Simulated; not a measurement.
# ZnSe: a line through a two-coordinate scan, part 2 of 2

One line of a two-coordinate grid on ZnSe (P4/nmm, No. 129; 8 atoms in the cell): amplitude of mode 8 (123 cm⁻¹) is varied, at amplitude of mode 11 (125 cm⁻¹) = −0.066 Å.

DFT LDA+D3(BJ), scalar-relativistic, plane waves, PAW.

**5. Grid point (−0.064 Å, −0.066 Å)**

input.yaml reads:

```yaml
crystal:
  lattice:
    - [0.0, 0.0, -4.8351856355]
    - [3.9550031951, 3.9550031951, 0.0]
    - [3.9550031951, -3.9550031951, 0.0]
  atoms:
    - { symbol: Zn, position: [0.0, 0.4981365302, 0.4952311276] }
    - { symbol: Zn, position: [0.0, 0.0018634698, 0.0047688724] }
    - { symbol: Zn, position: [0.0, 0.5111502008, -0.0140556034] }
    - { symbol: Zn, position: [0.0, -0.0111502008, 0.5140556034] }
    - { symbol: Se, position: [0.6987742972, 0.25, 0.75] }
    - { symbol: Se, position: [0.6987742972, 0.75, 0.25] }
    - { symbol: Se, position: [0.3147722354, 0.75, 0.75] }
    - { symbol: Se, position: [0.2876791702, 0.25, 0.25] }
basis:
  ecutwfc: 520.0
kpoints:
  mp_grid: { grid: [6, 6, 6] }
hamiltonian:
  xc: lda
  pseudopotentials: { kind: paw, paw: { folder: soft_1 } }
  dispersion: d3bj
scf:
  occupations: { method: gaussian, width: 0.05 }
output:
  forces: true
  stress: true
  eigenvalues: true
```

Started as:

```bash
> dft run input.yaml --threads 4 --pin off --max-ram 8192MiB --backend cpu --events-out ev --progress --plain --runs-dir out
```

The program printed (excerpt; [...] marks lines left out):

```text
Warning: <dir> the record states the generating functional pbe (its physics header spells it `PBE`), which answers neither for hamiltonian.xc's functional nor for the lda family's — results may be inconsistent (PPs are generated against a specific XC)
[...]
Warning: the engine holds no damping parameters fitted to this dispersion correction and functional, so the run takes those fitted to pbe (hamiltonian.dispersion, under Limitations)
Warning: RAYON_NUM_THREADS=4 ignored (pool sized by the plan → 4); use --threads N
[...]
Pseudopotentials: kind: paw
Pseudopotential: Zn, paw, valence charge 12, recommended cutoff 420 eV (normal), <dir>
Pseudopotential: Se, paw, valence charge 16, recommended cutoff 420 eV (normal), <dir>
Functional definition: SPW92
[...]
Crystal: 8 atoms, lattice volume = 151.264 Å³
Basis set: ecut = 520 eV, 4077 PW (Γ)
Bands: 68, of which v1, the nominal top of the filled ones, is band 56 counted from 1 (55 counted from 0)
Symmetry: 2 space group operations
Space group: P2 (ITA 3), of the structure as read, at distance tolerance 5.3e-5 Å
k-points: 80 of 216 (time reversal used)
[...]
SCF iter   1: F=—  HF=-34527.197614 eV  |F-HF|=—  |Δ(HF+E_count)|=         —  Δρ=6.71e-2  dr2=7.47e0  ethr=3.10e-3  ⟨swp⟩=6.8  Hψ=23133  notcnv=0  defer=29
[...]
SCF iter  10: F=-34524.944912 eV  HF=-34524.944913 eV  |F-HF|=1.31e-7  |Δ(HF+E_count)|=   1.02e-6  Δρ=1.04e-5  dr2=9.53e-8  ethr=8.93e-11  ⟨swp⟩=8.9  Hψ=25575  notcnv=0
[...]
SCF converged after 10 iterations
Free energy (F): -34524.944912 eV
[...]
E sigma→0 (E₀):  -34524.944912 eV
Fermi energy:    9.689219 eV
[...]
--- Forces (eV/Å), atoms counted from 1 ---
  atom   1  Zn     0.09589628    -0.04133386     0.04336433
  atom   2  Zn    -0.09589628     0.04133386     0.04336433
  atom   3  Zn     0.04122321    -0.36659840     0.02074868
  atom   4  Zn    -0.04122321     0.36659840     0.02074868
  atom   5  Se     0.00000000     0.00000000    -0.00895978
  atom   6  Se     0.00000000     0.00000000    -0.00811250
  atom   7  Se     0.00000000     0.00000000     0.24532240
  atom   8  Se     0.00000000     0.00000000    -0.35647216
[...]
--- Stress (GPa, compression-positive) ---
        0.216437       0.016959       0.000000
        0.016959       0.074244       0.000000
        0.000000       0.000000       0.105568
  P = ⅓ Tr σ = 0.1321 GPa (1.321 kbar)
--- Band table (eV; the first three rows and the last of 80) ---
[...]
```

It took 58 s on 4 threads of Arm Neoverse N1, shared host; peak memory 1.1 GiB.

Energy on the map's scale: 60 meV.

**6. Point (−0.032 Å, −0.066 Å)**

input.yaml, as its differences from that of step 5:

```diff
@@ -6,6 +6,6 @@
   atoms:
-    - { symbol: Zn, position: [0.0, 0.4981365302, 0.4952311276] }
-    - { symbol: Zn, position: [0.0, 0.0018634698, 0.0047688724] }
-    - { symbol: Zn, position: [0.0, 0.5111502008, -0.0140556034] }
-    - { symbol: Zn, position: [0.0, -0.0111502008, 0.5140556034] }
+    - { symbol: Zn, position: [0.0, 0.5013899479, 0.4999372466] }
+    - { symbol: Zn, position: [0.0, -0.0013899479, 6.27534e-05] }
+    - { symbol: Zn, position: [0.0, 0.5078967832, -0.0093494845] }
+    - { symbol: Zn, position: [0.0, -0.0078967832, 0.5093494845] }
     - { symbol: Se, position: [0.6987742972, 0.25, 0.75] }
```

Started as:

```bash
> dft run input.yaml --threads 4 --pin off --max-ram 8192MiB --backend cpu --events-out ev --progress --plain --runs-dir out
```

The program printed (excerpt; [...] marks lines left out):

```text
Warning: <dir> the record states the generating functional pbe (its physics header spells it `PBE`), which answers neither for hamiltonian.xc's functional nor for the lda family's — results may be inconsistent (PPs are generated against a specific XC)
[...]
Warning: the engine holds no damping parameters fitted to this dispersion correction and functional, so the run takes those fitted to pbe (hamiltonian.dispersion, under Limitations)
Warning: RAYON_NUM_THREADS=4 ignored (pool sized by the plan → 4); use --threads N
[...]
[... 4 set-up lines as earlier in the session ...]
[...]
Crystal: 8 atoms, lattice volume = 151.264 Å³
Basis set: ecut = 520 eV, 4077 PW (Γ)
Bands: 68, of which v1, the nominal top of the filled ones, is band 56 counted from 1 (55 counted from 0)
[... 2 set-up lines as earlier in the session ...]
k-points: 80 of 216 (time reversal used)
[...]
SCF iter   1: F=—  HF=-34527.222336 eV  |F-HF|=—  |Δ(HF+E_count)|=         —  Δρ=6.71e-2  dr2=7.48e0  ethr=3.10e-3  ⟨swp⟩=6.9  Hψ=23130  notcnv=0  defer=27
[...]
SCF iter  10: F=-34524.967377 eV  HF=-34524.967377 eV  |F-HF|=8.45e-8  |Δ(HF+E_count)|=   5.27e-7  Δρ=1.05e-5  dr2=9.63e-8  ethr=8.93e-11  ⟨swp⟩=8.9  Hψ=25364  notcnv=0
[...]
SCF converged after 10 iterations
Free energy (F): -34524.967377 eV
[...]
E sigma→0 (E₀):  -34524.967377 eV
Fermi energy:    9.688265 eV
[...]
--- Forces (eV/Å), atoms counted from 1 ---
  atom   1  Zn    -0.02416299    -0.02087706     0.01056178
  atom   2  Zn     0.02416299     0.02087706     0.01056178
  atom   3  Zn     0.02084886    -0.25351314    -0.00060023
  atom   4  Zn    -0.02084886     0.25351314    -0.00060023
  atom   5  Se     0.00000000     0.00000000    -0.00235402
  atom   6  Se     0.00000000     0.00000000    -0.00214170
  atom   7  Se     0.00000000     0.00000000     0.29120722
  atom   8  Se     0.00000000     0.00000000    -0.30663199
[...]
--- Stress (GPa, compression-positive) ---
        0.096039       0.004225       0.000000
        0.004225       0.025911       0.000000
        0.000000       0.000000      -0.024381
  P = ⅓ Tr σ = 0.0325 GPa (0.325 kbar)
--- Band table (eV; the first three rows and the last of 80) ---
[...]
```

Wall time 58 s (4 threads of Arm Neoverse N1, shared host); peak memory 1.1 GiB.

Energy on the map's scale: 37 meV.

**7. The run at (0.000 Å, −0.066 Å)**

input.yaml, as its differences from that of step 6:

```diff
@@ -6,6 +6,6 @@
   atoms:
-    - { symbol: Zn, position: [0.0, 0.5013899479, 0.4999372466] }
-    - { symbol: Zn, position: [0.0, -0.0013899479, 6.27534e-05] }
-    - { symbol: Zn, position: [0.0, 0.5078967832, -0.0093494845] }
-    - { symbol: Zn, position: [0.0, -0.0078967832, 0.5093494845] }
+    - { symbol: Zn, position: [0.0, 0.5046433655, 0.5046433655] }
+    - { symbol: Zn, position: [0.0, -0.0046433655, -0.0046433655] }
+    - { symbol: Zn, position: [0.0, 0.5046433655, -0.0046433655] }
+    - { symbol: Zn, position: [0.0, -0.0046433655, 0.5046433655] }
     - { symbol: Se, position: [0.6987742972, 0.25, 0.75] }
```

Started as:

```bash
> dft run input.yaml --threads 4 --pin off --max-ram 8192MiB --backend cpu --events-out ev --progress --plain --runs-dir out
```

The program printed (excerpt; [...] marks lines left out):

```text
Warning: <dir> the record states the generating functional pbe (its physics header spells it `PBE`), which answers neither for hamiltonian.xc's functional nor for the lda family's — results may be inconsistent (PPs are generated against a specific XC)
[...]
Warning: the engine holds no damping parameters fitted to this dispersion correction and functional, so the run takes those fitted to pbe (hamiltonian.dispersion, under Limitations)
Warning: RAYON_NUM_THREADS=4 ignored (pool sized by the plan → 4); use --threads N
[...]
[... 4 set-up lines as earlier in the session ...]
[...]
Crystal: 8 atoms, lattice volume = 151.264 Å³
Basis set: ecut = 520 eV, 4077 PW (Γ)
Bands: 68, of which v1, the nominal top of the filled ones, is band 56 counted from 1 (55 counted from 0)
Symmetry: 8 space group operations
Space group: P4mm (ITA 99), of the structure as read, at distance tolerance 5.3e-5 Å
k-points: 40 of 216 (time reversal used)
[...]
SCF iter   1: F=—  HF=-34527.230436 eV  |F-HF|=—  |Δ(HF+E_count)|=         —  Δρ=6.71e-2  dr2=7.48e0  ethr=3.10e-3  ⟨swp⟩=6.8  Hψ=11505  notcnv=0  defer=13
[...]
SCF iter  10: F=-34524.974827 eV  HF=-34524.974827 eV  |F-HF|=3.80e-8  |Δ(HF+E_count)|=   1.03e-7  Δρ=3.41e-6  dr2=2.28e-8  ethr=8.93e-11  ⟨swp⟩=10.5  Hψ=11626  notcnv=0
[...]
SCF converged after 10 iterations
Free energy (F): -34524.974827 eV
[...]
E sigma→0 (E₀):  -34524.974827 eV
Fermi energy:    9.688026 eV
[...]
--- Forces (eV/Å), atoms counted from 1 ---
  atom   1  Zn    -0.13999134     0.00000000    -0.00402362
  atom   2  Zn     0.13999134     0.00000000    -0.00402362
  atom   3  Zn    -0.00000000    -0.13999134    -0.00402362
  atom   4  Zn    -0.00000000     0.13999134    -0.00402362
  atom   5  Se    -0.00000000    -0.00000000    -0.00019057
  atom   6  Se    -0.00000000     0.00000000    -0.00019057
  atom   7  Se     0.00000000    -0.00000000     0.30650328
  atom   8  Se     0.00000000    -0.00000000    -0.29001993
[...]
--- Stress (GPa, compression-positive) ---
        0.032868       0.000000       0.000000
        0.000000       0.032868       0.000000
        0.000000      -0.000000      -0.067578
  P = ⅓ Tr σ = -0.0006 GPa (-0.006 kbar)
--- Band table (eV; the first three rows and the last of 40) ---
[...]
```

Wall time 26 s (4 threads of Arm Neoverse N1, shared host); peak memory 0.77 GiB.

On the map this point reads 30 meV.

**8. The line in numbers**

What follows sums up all 2 parts.

| amplitude of mode 8 (123 cm⁻¹), largest displacement (Å) | step | energy (meV) | slope (meV per Å) | pressure (GPa) | band gap on the k-mesh (eV) | largest force on an atom (eV/Å) |
| --- | --- | --- | --- | --- | --- | --- |
| −0.128 | 3 | 151 | −1936 | 0.53 | 1.141 | 0.61 |
| −0.096 | 4 | 98 | −1427 | 0.30 | 1.150 | 0.49 |
| −0.064 | 5 | 60 | −940 | 0.13 | 1.157 | 0.37 |
| −0.032 | 6 | 37 | −466 | 0.03 | 1.161 | 0.31 |
| 0.000 | 7 | 30 | 0 | 0.00 | 1.163 | 0.31 |
| 0.032 | – | 37 | 466 | 0.03 | 1.161 | 0.31 |
| 0.064 | – | 60 | 940 | 0.13 | 1.157 | 0.37 |
| 0.096 | – | 98 | 1427 | 0.30 | 1.150 | 0.49 |
| 0.128 | – | 151 | 1936 | 0.53 | 1.141 | 0.61 |

Energies count from the relaxed high-symmetry cell. Rows without a step come from runs not printed here or follow by symmetry. Slopes come from the forces (and the stress, where the cell changes), not from differences of energies.

What this shows: Along the line the energy is lowest at 0.000 Å, 30 meV from the zero. Energies and slopes round the minimum, fitted together, put the minimum at 0.0000 Å, with a curvature of about 15000 meV per Å². The highest point computed, at −0.128 Å, lies 121 meV above the lowest. This is one cut through a surface in two coordinates; the map's lowest point lies off it. A rigid map gives upper bounds: relaxing the other coordinates can only lower a point.

The gaps are Kohn-Sham values of a semilocal functional, not quasiparticle or optical gaps. Such gaps usually fall short of the measured ones.
